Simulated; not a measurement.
**GeH₄O (triplet): B3LYP, CAM-B3LYP over a scan of the distance Ge1–H5 along a hydrogen transfer, cc-pVDZ**

How well do these functionals follow the top wave-function level for GeH₄O (triplet) over a scan of the distance Ge1–H5 along a hydrogen transfer?

Program: an electronic-structure code, Gaussian basis. Level of theory: cc-pVDZ, all electrons in the functionals. These are calculated values, not measurements.

Plan: B3LYP, CAM-B3LYP, at 1.427 Å; 1.534 Å; 1.638 Å; 1.742 Å; 1.846 Å; 1.950 Å; 2.053 Å; 2.157 Å; 2.261 Å.

15 further runs of the same task are left out: 13 that didn't finish, 2 set aside as unsound or not needed.

## (1) The system

The geometry derives from fragments relaxed apart (PBE0/def2-TZVP) and kept rigid, so it is no stationary point. A hydrogen atom is moved between rigid fragments. No spin-orbit coupling is included. The filled d shell of Ge may be among the frozen orbitals whatever the setting's name suggests; the logs give the count.

6 atoms, charge 0, spin multiplicity 3.

Atoms are counted from 1 here; the program's logs count them from 0.

Bond lengths: Ge1–H2 1.534 Å, Ge1–H3 1.534 Å, Ge1–H4 1.534 Å, Ge1–H5 1.534 Å. Angles: H2–Ge1–H3 109.5°, H2–Ge1–H4 109.5°, H2–Ge1–H5 109.5°, H3–Ge1–H4 109.5°, H3–Ge1–H5 109.5°, H4–Ge1–H5 109.5°.

No dispersion term is added. B3LYP takes the VWN-RPA correlation.

The geometry shown and the zero of energy belong to the point 1.534 Å. The yardstick, UCCSDT(Q), and other wave-function levels (R restricted, U unrestricted, valence and pair active spaces) come from earlier runs.

## (2) B3LYP, 1.427 Å

File in.yaml:

```yaml
crystal:
  periodic: [false, false, false]
  atoms:
    - {symbol: Ge, position_ang: [-0.560108, 0.000000, 0.000000]}
    - {symbol: H, position_ang: [-1.071558, 1.446599, 0.000000]}
    - {symbol: H, position_ang: [-1.071558, -0.723300, 1.252792]}
    - {symbol: H, position_ang: [-1.071558, -0.723299, -1.252792]}
    - {symbol: H, position_ang: [0.866892, 0.000000, 0.000000]}
    - {symbol: O, position_ang: [2.690892, 0.000000, 0.000000]}
basis:
  gaussian: {orbitals: cc-pVDZ}
magnetization: {spin_polarized: true, initial_magnetization: 2}
hamiltonian: {xc: {name: B3LYP}}
```

Command:

```console
dft run in.yaml --threads 1 --pin off --events-out ev --progress --plain --max-ram 2393MiB
```

Standard output:

```text
Functional definition: B3LYP
  name "B3LYP"
  cite "Stephens, Devlin, Chabalowski & Frisch, J. Phys. Chem. 98, 11623 (1994) doi:10.1021/j100096a001"
  cite "Becke, Phys. Rev. A 38, 3098 (1988) doi:10.1103/PhysRevA.38.3098"
  cite "Lee, Yang & Parr, Phys. Rev. B 37, 785 (1988) doi:10.1103/PhysRevB.37.785"
  cite "Vosko, Wilk & Nusair, Can. J. Phys. 58, 1200 (1980) doi:10.1139/p80-159"
  parameter a0 = 0.2
  parameter ax = 0.72
  parameter ac = 0.81
  exchange = (1 - a0 - ax)*slater_x + ax*b88_x + a0*exact_x
  correlation = (1 - ac)*vwn_rpa_c + ac*lyp_c
624 factors; integrals over basis functions are off by at most 1.2e-3 eV
mean field evaluation 1: about -58625.5183 eV, gradient 9.7e0 eV
mean field evaluation 2: about -58625.7983 eV, gradient 8.1e0 eV
mean field evaluation 4: about -58626.0568 eV, gradient 3.4e-1 eV
mean field evaluation 8: about -58626.0829 eV, gradient 4.5e-3 eV
mean field evaluation 16: about -58626.0829 eV, gradient 5.6e-5 eV
mean field evaluation 32: about -58626.0829 eV, gradient 1.7e-6 eV
mean field -58626.08285475 eV, -2154.4688067260 hartree, gradient 1.7e-6 eV, S^2 2.003349; 6 other end points of the search recorded, 0 dependent functions left out
reference -58626.08307399 eV, -2154.4688147827 hartree; 23, 21 occupied and 38, 40 virtual orbitals, 624 factors
Total energy: -58626.08307399 eV, -2154.4688147827 hartree
```

It took 20 s on 1 thread of Intel Xeon Platinum 8375C at 2.90GHz, shared host.

From the report: ⟨S²⟩ of the determinant 2.003 (pure triplet: 2.00).

## (3) B3LYP, 1.534 Å

File in.yaml:

```yaml
crystal:
  periodic: [false, false, false]
  atoms:
    - {symbol: Ge, position_ang: [-0.561275, 0.000000, 0.000000]}
    - {symbol: H, position_ang: [-1.072725, 1.446599, 0.000000]}
    - {symbol: H, position_ang: [-1.072725, -0.723300, 1.252792]}
    - {symbol: H, position_ang: [-1.072725, -0.723299, -1.252792]}
    - {symbol: H, position_ang: [0.973074, 0.000000, 0.000000]}
    - {symbol: O, position_ang: [2.689725, 0.000000, 0.000000]}
basis:
  gaussian: {orbitals: cc-pVDZ}
magnetization: {spin_polarized: true, initial_magnetization: 2}
hamiltonian: {xc: {name: B3LYP}}
```

Launched as before.

Standard output, shortened:

```text
Functional definition: B3LYP
  name "B3LYP"
  cite "Stephens, Devlin, Chabalowski & Frisch, J. Phys. Chem. 98, 11623 (1994) doi:10.1021/j100096a001"
  cite "Becke, Phys. Rev. A 38, 3098 (1988) doi:10.1103/PhysRevA.38.3098"
  cite "Lee, Yang & Parr, Phys. Rev. B 37, 785 (1988) doi:10.1103/PhysRevB.37.785"
  cite "Vosko, Wilk & Nusair, Can. J. Phys. 58, 1200 (1980) doi:10.1139/p80-159"
[...]
624 factors; integrals over basis functions are off by at most 1.1e-3 eV
[...]
mean field -58626.24105509 eV, -2154.4746204810 hartree, gradient 1.5e-6 eV, S^2 2.004538; 6 other end points of the search recorded, 0 dependent functions left out
reference -58626.24127200 eV, -2154.4746284525 hartree; 23, 21 occupied and 38, 40 virtual orbitals, 624 factors
Total energy: -58626.24127200 eV, -2154.4746284525 hartree
```

Run time: 22 s. Hardware: 1 thread of Intel Xeon Platinum 8375C at 2.90GHz, shared host.

From the report: ⟨S²⟩ of the determinant 2.005 (pure triplet: 2.00).

## (4) B3LYP, 1.638 Å

File in.yaml:

```yaml
crystal:
  periodic: [false, false, false]
  atoms:
    - {symbol: Ge, position_ang: [-0.562403, 0.000000, 0.000000]}
    - {symbol: H, position_ang: [-1.073853, 1.446599, 0.000000]}
    - {symbol: H, position_ang: [-1.073853, -0.723300, 1.252792]}
    - {symbol: H, position_ang: [-1.073853, -0.723299, -1.252792]}
    - {symbol: H, position_ang: [1.075597, 0.000000, 0.000000]}
    - {symbol: O, position_ang: [2.688597, 0.000000, 0.000000]}
basis:
  gaussian: {orbitals: cc-pVDZ}
magnetization: {spin_polarized: true, initial_magnetization: 2}
hamiltonian: {xc: {name: B3LYP}}
```

Same command.

Standard output, shortened:

```text
Functional definition: B3LYP
  name "B3LYP"
  cite "Stephens, Devlin, Chabalowski & Frisch, J. Phys. Chem. 98, 11623 (1994) doi:10.1021/j100096a001"
  cite "Becke, Phys. Rev. A 38, 3098 (1988) doi:10.1103/PhysRevA.38.3098"
  cite "Lee, Yang & Parr, Phys. Rev. B 37, 785 (1988) doi:10.1103/PhysRevB.37.785"
  cite "Vosko, Wilk & Nusair, Can. J. Phys. 58, 1200 (1980) doi:10.1139/p80-159"
[...]
624 factors; integrals over basis functions are off by at most 1.2e-3 eV
[...]
mean field -58626.23892619 eV, -2154.4745422454 hartree, gradient 7.0e-6 eV, S^2 2.006770; 2 other end points of the search recorded, 0 dependent functions left out
reference -58626.23914107 eV, -2154.4745501423 hartree; 23, 21 occupied and 38, 40 virtual orbitals, 624 factors
Total energy: -58626.23914107 eV, -2154.4745501423 hartree
```

Wall time 14 s (1 thread of Intel Xeon Platinum 8375C at 2.90GHz, shared host).

From the report: ⟨S²⟩ of the determinant 2.007 (pure triplet: 2.00).

From 1.534 Å: +0.2 kJ/mol.

## (5) B3LYP, 1.742 Å

File in.yaml:

```yaml
crystal:
  periodic: [false, false, false]
  atoms:
    - {symbol: Ge, position_ang: [-0.563534, 0.000000, 0.000000]}
    - {symbol: H, position_ang: [-1.074984, 1.446599, 0.000000]}
    - {symbol: H, position_ang: [-1.074984, -0.723300, 1.252792]}
    - {symbol: H, position_ang: [-1.074984, -0.723299, -1.252792]}
    - {symbol: H, position_ang: [1.178466, 0.000000, 0.000000]}
    - {symbol: O, position_ang: [2.687466, 0.000000, 0.000000]}
basis:
  gaussian: {orbitals: cc-pVDZ}
magnetization: {spin_polarized: true, initial_magnetization: 2}
hamiltonian: {xc: {name: B3LYP}}
```

Launched as before.

Standard output, shortened:

```text
Functional definition: B3LYP
  name "B3LYP"
  cite "Stephens, Devlin, Chabalowski & Frisch, J. Phys. Chem. 98, 11623 (1994) doi:10.1021/j100096a001"
  cite "Becke, Phys. Rev. A 38, 3098 (1988) doi:10.1103/PhysRevA.38.3098"
  cite "Lee, Yang & Parr, Phys. Rev. B 37, 785 (1988) doi:10.1103/PhysRevB.37.785"
  cite "Vosko, Wilk & Nusair, Can. J. Phys. 58, 1200 (1980) doi:10.1139/p80-159"
[...]
624 factors; integrals over basis functions are off by at most 1.5e-3 eV
[...]
mean field -58626.18491221 eV, -2154.4725572683 hartree, gradient 5.1e-6 eV, S^2 2.010329; 2 other end points of the search recorded, 0 dependent functions left out
reference -58626.18512566 eV, -2154.4725651123 hartree; 23, 21 occupied and 38, 40 virtual orbitals, 624 factors
Total energy: -58626.18512566 eV, -2154.4725651123 hartree
```

Wall time 14 s (1 thread of Intel Xeon Platinum 8375C at 2.90GHz, shared host).

From the report: ⟨S²⟩ of the determinant 2.010 (pure triplet: 2.00).

From 1.534 Å: +5.4 kJ/mol.

## (6) B3LYP, 1.846 Å

File in.yaml:

```yaml
crystal:
  periodic: [false, false, false]
  atoms:
    - {symbol: Ge, position_ang: [-0.564665, 0.000000, 0.000000]}
    - {symbol: H, position_ang: [-1.076115, 1.446599, 0.000000]}
    - {symbol: H, position_ang: [-1.076115, -0.723300, 1.252792]}
    - {symbol: H, position_ang: [-1.076115, -0.723299, -1.252792]}
    - {symbol: H, position_ang: [1.281335, 0.000000, 0.000000]}
    - {symbol: O, position_ang: [2.686335, 0.000000, 0.000000]}
basis:
  gaussian: {orbitals: cc-pVDZ}
magnetization: {spin_polarized: true, initial_magnetization: 2}
hamiltonian: {xc: {name: B3LYP}}
```

Launched as before.

Standard output, shortened:

```text
Functional definition: B3LYP
  name "B3LYP"
  cite "Stephens, Devlin, Chabalowski & Frisch, J. Phys. Chem. 98, 11623 (1994) doi:10.1021/j100096a001"
  cite "Becke, Phys. Rev. A 38, 3098 (1988) doi:10.1103/PhysRevA.38.3098"
  cite "Lee, Yang & Parr, Phys. Rev. B 37, 785 (1988) doi:10.1103/PhysRevB.37.785"
  cite "Vosko, Wilk & Nusair, Can. J. Phys. 58, 1200 (1980) doi:10.1139/p80-159"
[...]
626 factors; integrals over basis functions are off by at most 1.4e-3 eV
[...]
mean field -58626.16967970 eV, -2154.4719974839 hartree, gradient 2.9e-6 eV, S^2 2.013653; 6 other end points of the search recorded, 0 dependent functions left out
reference -58626.16989255 eV, -2154.4720053060 hartree; 23, 21 occupied and 38, 40 virtual orbitals, 626 factors
Total energy: -58626.16989255 eV, -2154.4720053060 hartree
```

It took 26 s on 1 thread of Intel Xeon Platinum 8375C at 2.90GHz, shared host.

From the report: ⟨S²⟩ of the determinant 2.014 (pure triplet: 2.00).

From 1.534 Å: +6.9 kJ/mol.

## (7) B3LYP, 1.950 Å

File in.yaml:

```yaml
crystal:
  periodic: [false, false, false]
  atoms:
    - {symbol: Ge, position_ang: [-0.565796, 0.000000, 0.000000]}
    - {symbol: H, position_ang: [-1.077246, 1.446599, 0.000000]}
    - {symbol: H, position_ang: [-1.077246, -0.723300, 1.252792]}
    - {symbol: H, position_ang: [-1.077246, -0.723299, -1.252792]}
    - {symbol: H, position_ang: [1.384204, 0.000000, 0.000000]}
    - {symbol: O, position_ang: [2.685204, 0.000000, 0.000000]}
basis:
  gaussian: {orbitals: cc-pVDZ}
magnetization: {spin_polarized: true, initial_magnetization: 2}
hamiltonian: {xc: {name: B3LYP}}
```

Launched as before.

Standard output, shortened:

```text
Functional definition: B3LYP
  name "B3LYP"
  cite "Stephens, Devlin, Chabalowski & Frisch, J. Phys. Chem. 98, 11623 (1994) doi:10.1021/j100096a001"
  cite "Becke, Phys. Rev. A 38, 3098 (1988) doi:10.1103/PhysRevA.38.3098"
  cite "Lee, Yang & Parr, Phys. Rev. B 37, 785 (1988) doi:10.1103/PhysRevB.37.785"
  cite "Vosko, Wilk & Nusair, Can. J. Phys. 58, 1200 (1980) doi:10.1139/p80-159"
[...]
628 factors; integrals over basis functions are off by at most 9.7e-4 eV
[...]
mean field -58626.26354420 eV, -2154.4754469407 hartree, gradient 3.2e-6 eV, S^2 2.013245; 6 other end points of the search recorded, 0 dependent functions left out
reference -58626.26375727 eV, -2154.4754547707 hartree; 23, 21 occupied and 38, 40 virtual orbitals, 628 factors
Total energy: -58626.26375727 eV, -2154.4754547707 hartree
```

Run time: 29 s. Hardware: 1 thread of Intel Xeon Platinum 8375C at 2.90GHz, shared host.

From the report: ⟨S²⟩ of the determinant 2.013 (pure triplet: 2.00).

From 1.534 Å: -2.2 kJ/mol.

## (8) B3LYP, 2.053 Å

File in.yaml:

```yaml
crystal:
  periodic: [false, false, false]
  atoms:
    - {symbol: Ge, position_ang: [-0.566917, 0.000000, 0.000000]}
    - {symbol: H, position_ang: [-1.078367, 1.446599, 0.000000]}
    - {symbol: H, position_ang: [-1.078366, -0.723300, 1.252792]}
    - {symbol: H, position_ang: [-1.078367, -0.723299, -1.252792]}
    - {symbol: H, position_ang: [1.486083, 0.000000, 0.000000]}
    - {symbol: O, position_ang: [2.684083, 0.000000, 0.000000]}
basis:
  gaussian: {orbitals: cc-pVDZ}
magnetization: {spin_polarized: true, initial_magnetization: 2}
hamiltonian: {xc: {name: B3LYP}}
```

The command is unchanged.

Standard output, shortened:

```text
Functional definition: B3LYP
  name "B3LYP"
  cite "Stephens, Devlin, Chabalowski & Frisch, J. Phys. Chem. 98, 11623 (1994) doi:10.1021/j100096a001"
  cite "Becke, Phys. Rev. A 38, 3098 (1988) doi:10.1103/PhysRevA.38.3098"
  cite "Lee, Yang & Parr, Phys. Rev. B 37, 785 (1988) doi:10.1103/PhysRevB.37.785"
  cite "Vosko, Wilk & Nusair, Can. J. Phys. 58, 1200 (1980) doi:10.1139/p80-159"
[...]
628 factors; integrals over basis functions are off by at most 9.4e-4 eV
[...]
mean field -58626.47439074 eV, -2154.4831954080 hartree, gradient 6.9e-6 eV, S^2 2.009233; 1 other end points of the search recorded, 0 dependent functions left out
reference -58626.47460447 eV, -2154.4832032625 hartree; 23, 21 occupied and 38, 40 virtual orbitals, 628 factors
Total energy: -58626.47460447 eV, -2154.4832032625 hartree
```

Wall time 17 s (1 thread of Intel Xeon Platinum 8375C at 2.90GHz, shared host).

From the report: ⟨S²⟩ of the determinant 2.009 (pure triplet: 2.00).

From 1.534 Å: -22.5 kJ/mol.

## (9) B3LYP, 2.157 Å

File in.yaml:

```yaml
crystal:
  periodic: [false, false, false]
  atoms:
    - {symbol: Ge, position_ang: [-0.568048, 0.000000, 0.000000]}
    - {symbol: H, position_ang: [-1.079498, 1.446599, 0.000000]}
    - {symbol: H, position_ang: [-1.079498, -0.723300, 1.252792]}
    - {symbol: H, position_ang: [-1.079498, -0.723299, -1.252792]}
    - {symbol: H, position_ang: [1.588952, 0.000000, 0.000000]}
    - {symbol: O, position_ang: [2.682952, 0.000000, 0.000000]}
basis:
  gaussian: {orbitals: cc-pVDZ}
magnetization: {spin_polarized: true, initial_magnetization: 2}
hamiltonian: {xc: {name: B3LYP}}
```

Launched as before.

Standard output, shortened:

```text
Functional definition: B3LYP
  name "B3LYP"
  cite "Stephens, Devlin, Chabalowski & Frisch, J. Phys. Chem. 98, 11623 (1994) doi:10.1021/j100096a001"
  cite "Becke, Phys. Rev. A 38, 3098 (1988) doi:10.1103/PhysRevA.38.3098"
  cite "Lee, Yang & Parr, Phys. Rev. B 37, 785 (1988) doi:10.1103/PhysRevB.37.785"
  cite "Vosko, Wilk & Nusair, Can. J. Phys. 58, 1200 (1980) doi:10.1139/p80-159"
[...]
626 factors; integrals over basis functions are off by at most 1.9e-3 eV
[...]
mean field -58626.72580277 eV, -2154.4924346297 hartree, gradient 7.3e-6 eV, S^2 2.005529; 1 other end points of the search recorded, 0 dependent functions left out
reference -58626.72601715 eV, -2154.4924425080 hartree; 23, 21 occupied and 38, 40 virtual orbitals, 626 factors
Total energy: -58626.72601715 eV, -2154.4924425080 hartree
```

It took 18 s on 1 thread of Intel Xeon Platinum 8375C at 2.90GHz, shared host.

From the report: ⟨S²⟩ of the determinant 2.006 (pure triplet: 2.00).

From 1.534 Å: -46.8 kJ/mol.

## (10) B3LYP, 2.261 Å

File in.yaml:

```yaml
crystal:
  periodic: [false, false, false]
  atoms:
    - {symbol: Ge, position_ang: [-0.569179, 0.000000, 0.000000]}
    - {symbol: H, position_ang: [-1.080629, 1.446599, 0.000000]}
    - {symbol: H, position_ang: [-1.080629, -0.723300, 1.252792]}
    - {symbol: H, position_ang: [-1.080629, -0.723299, -1.252792]}
    - {symbol: H, position_ang: [1.691821, 0.000000, 0.000000]}
    - {symbol: O, position_ang: [2.681821, 0.000000, 0.000000]}
basis:
  gaussian: {orbitals: cc-pVDZ}
magnetization: {spin_polarized: true, initial_magnetization: 2}
hamiltonian: {xc: {name: B3LYP}}
```

Launched as before.

Standard output, shortened:

```text
Functional definition: B3LYP
  name "B3LYP"
  cite "Stephens, Devlin, Chabalowski & Frisch, J. Phys. Chem. 98, 11623 (1994) doi:10.1021/j100096a001"
  cite "Becke, Phys. Rev. A 38, 3098 (1988) doi:10.1103/PhysRevA.38.3098"
  cite "Lee, Yang & Parr, Phys. Rev. B 37, 785 (1988) doi:10.1103/PhysRevB.37.785"
  cite "Vosko, Wilk & Nusair, Can. J. Phys. 58, 1200 (1980) doi:10.1139/p80-159"
[...]
626 factors; integrals over basis functions are off by at most 1.5e-3 eV
[...]
mean field -58626.84137192 eV, -2154.4966817176 hartree, gradient 5.7e-6 eV, S^2 2.003624; 1 other end points of the search recorded, 0 dependent functions left out
reference -58626.84158645 eV, -2154.4966896014 hartree; 23, 21 occupied and 38, 40 virtual orbitals, 626 factors
Total energy: -58626.84158645 eV, -2154.4966896014 hartree
```

Wall time 15 s (1 thread of Intel Xeon Platinum 8375C at 2.90GHz, shared host).

From the report: ⟨S²⟩ of the determinant 2.004 (pure triplet: 2.00).

From 1.534 Å: -57.9 kJ/mol.

## (11) CAM-B3LYP, 1.427 Å

File in.yaml:

```yaml
crystal:
  periodic: [false, false, false]
  atoms:
    - {symbol: Ge, position_ang: [-0.560108, 0.000000, 0.000000]}
    - {symbol: H, position_ang: [-1.071558, 1.446599, 0.000000]}
    - {symbol: H, position_ang: [-1.071558, -0.723300, 1.252792]}
    - {symbol: H, position_ang: [-1.071558, -0.723299, -1.252792]}
    - {symbol: H, position_ang: [0.866892, 0.000000, 0.000000]}
    - {symbol: O, position_ang: [2.690892, 0.000000, 0.000000]}
basis:
  gaussian: {orbitals: cc-pVDZ}
magnetization: {spin_polarized: true, initial_magnetization: 2}
hamiltonian: {xc: {name: CAM-B3LYP}}
```

Same command.

Standard output, shortened:

```text
Functional definition: CAM-B3LYP
  name "CAM-B3LYP"
  cite "Yanai, Tew & Handy, Chem. Phys. Lett. 393, 51 (2004) doi:10.1016/j.cplett.2004.06.011"
  cite "Iikura, Tsuneda, Yanai & Hirao, J. Chem. Phys. 115, 3540 (2001) doi:10.1063/1.1383587"
  cite "Becke, Phys. Rev. A 38, 3098 (1988) doi:10.1103/PhysRevA.38.3098"
  cite "Lee, Yang & Parr, Phys. Rev. B 37, 785 (1988) doi:10.1103/PhysRevB.37.785"
  cite "Vosko, Wilk & Nusair, Can. J. Phys. 58, 1200 (1980) doi:10.1139/p80-159"
[...]
  # Exact exchange under (alpha + beta erf(omega r))/r, Becke's under what is left of 1/r.
[...]
624 factors; integrals over basis functions are off by at most 1.2e-3 eV
194 factors; integrals over basis functions are off by at most 9.1e-6 eV
[...]
mean field -58627.17867858 eV, -2154.5090775087 hartree, gradient 3.2e-6 eV, S^2 2.003528; 6 other end points of the search recorded, 0 dependent functions left out
reference -58627.17878582 eV, -2154.5090814497 hartree; 23, 21 occupied and 38, 40 virtual orbitals, 624 factors
Total energy: -58627.17878582 eV, -2154.5090814497 hartree
```

It took 28 s on 1 thread of Intel Xeon Platinum 8375C at 2.90GHz, shared host.

From the report: ⟨S²⟩ of the determinant 2.004 (pure triplet: 2.00).

## (12) CAM-B3LYP, 1.534 Å

File in.yaml:

```yaml
crystal:
  periodic: [false, false, false]
  atoms:
    - {symbol: Ge, position_ang: [-0.561275, 0.000000, 0.000000]}
    - {symbol: H, position_ang: [-1.072725, 1.446599, 0.000000]}
    - {symbol: H, position_ang: [-1.072725, -0.723300, 1.252792]}
    - {symbol: H, position_ang: [-1.072725, -0.723299, -1.252792]}
    - {symbol: H, position_ang: [0.973074, 0.000000, 0.000000]}
    - {symbol: O, position_ang: [2.689725, 0.000000, 0.000000]}
basis:
  gaussian: {orbitals: cc-pVDZ}
magnetization: {spin_polarized: true, initial_magnetization: 2}
hamiltonian: {xc: {name: CAM-B3LYP}}
```

The command is unchanged.

Standard output, shortened:

```text
Functional definition: CAM-B3LYP
  name "CAM-B3LYP"
  cite "Yanai, Tew & Handy, Chem. Phys. Lett. 393, 51 (2004) doi:10.1016/j.cplett.2004.06.011"
  cite "Iikura, Tsuneda, Yanai & Hirao, J. Chem. Phys. 115, 3540 (2001) doi:10.1063/1.1383587"
  cite "Becke, Phys. Rev. A 38, 3098 (1988) doi:10.1103/PhysRevA.38.3098"
  cite "Lee, Yang & Parr, Phys. Rev. B 37, 785 (1988) doi:10.1103/PhysRevB.37.785"
  cite "Vosko, Wilk & Nusair, Can. J. Phys. 58, 1200 (1980) doi:10.1139/p80-159"
[...]
  # Exact exchange under (alpha + beta erf(omega r))/r, Becke's under what is left of 1/r.
[...]
624 factors; integrals over basis functions are off by at most 1.1e-3 eV
194 factors; integrals over basis functions are off by at most 9.1e-6 eV
[...]
mean field -58627.31129628 eV, -2154.5139511193 hartree, gradient 2.6e-6 eV, S^2 2.005234; 6 other end points of the search recorded, 0 dependent functions left out
reference -58627.31140232 eV, -2154.5139550165 hartree; 23, 21 occupied and 38, 40 virtual orbitals, 624 factors
Total energy: -58627.31140232 eV, -2154.5139550165 hartree
```

Wall time 31 s (1 thread of Intel Xeon Platinum 8375C at 2.90GHz, shared host).

From the report: ⟨S²⟩ of the determinant 2.005 (pure triplet: 2.00).

## (13) CAM-B3LYP, 1.638 Å

File in.yaml:

```yaml
crystal:
  periodic: [false, false, false]
  atoms:
    - {symbol: Ge, position_ang: [-0.562403, 0.000000, 0.000000]}
    - {symbol: H, position_ang: [-1.073853, 1.446599, 0.000000]}
    - {symbol: H, position_ang: [-1.073853, -0.723300, 1.252792]}
    - {symbol: H, position_ang: [-1.073853, -0.723299, -1.252792]}
    - {symbol: H, position_ang: [1.075597, 0.000000, 0.000000]}
    - {symbol: O, position_ang: [2.688597, 0.000000, 0.000000]}
basis:
  gaussian: {orbitals: cc-pVDZ}
magnetization: {spin_polarized: true, initial_magnetization: 2}
hamiltonian: {xc: {name: CAM-B3LYP}}
```

Launched as before.

Standard output, shortened:

```text
Functional definition: CAM-B3LYP
  name "CAM-B3LYP"
  cite "Yanai, Tew & Handy, Chem. Phys. Lett. 393, 51 (2004) doi:10.1016/j.cplett.2004.06.011"
  cite "Iikura, Tsuneda, Yanai & Hirao, J. Chem. Phys. 115, 3540 (2001) doi:10.1063/1.1383587"
  cite "Becke, Phys. Rev. A 38, 3098 (1988) doi:10.1103/PhysRevA.38.3098"
  cite "Lee, Yang & Parr, Phys. Rev. B 37, 785 (1988) doi:10.1103/PhysRevB.37.785"
  cite "Vosko, Wilk & Nusair, Can. J. Phys. 58, 1200 (1980) doi:10.1139/p80-159"
[...]
  # Exact exchange under (alpha + beta erf(omega r))/r, Becke's under what is left of 1/r.
[...]
624 factors; integrals over basis functions are off by at most 1.2e-3 eV
194 factors; integrals over basis functions are off by at most 9.1e-6 eV
[...]
mean field -58627.28117866 eV, -2154.5128443174 hartree, gradient 4.2e-6 eV, S^2 2.008714; 6 other end points of the search recorded, 0 dependent functions left out
reference -58627.28128365 eV, -2154.5128481757 hartree; 23, 21 occupied and 38, 40 virtual orbitals, 624 factors
Total energy: -58627.28128365 eV, -2154.5128481757 hartree
```

It took 33 s on 1 thread of Intel Xeon Platinum 8375C at 2.90GHz, shared host.

From the report: ⟨S²⟩ of the determinant 2.009 (pure triplet: 2.00).

From 1.534 Å: +2.9 kJ/mol.

(Part 1 of 2 ends here.)
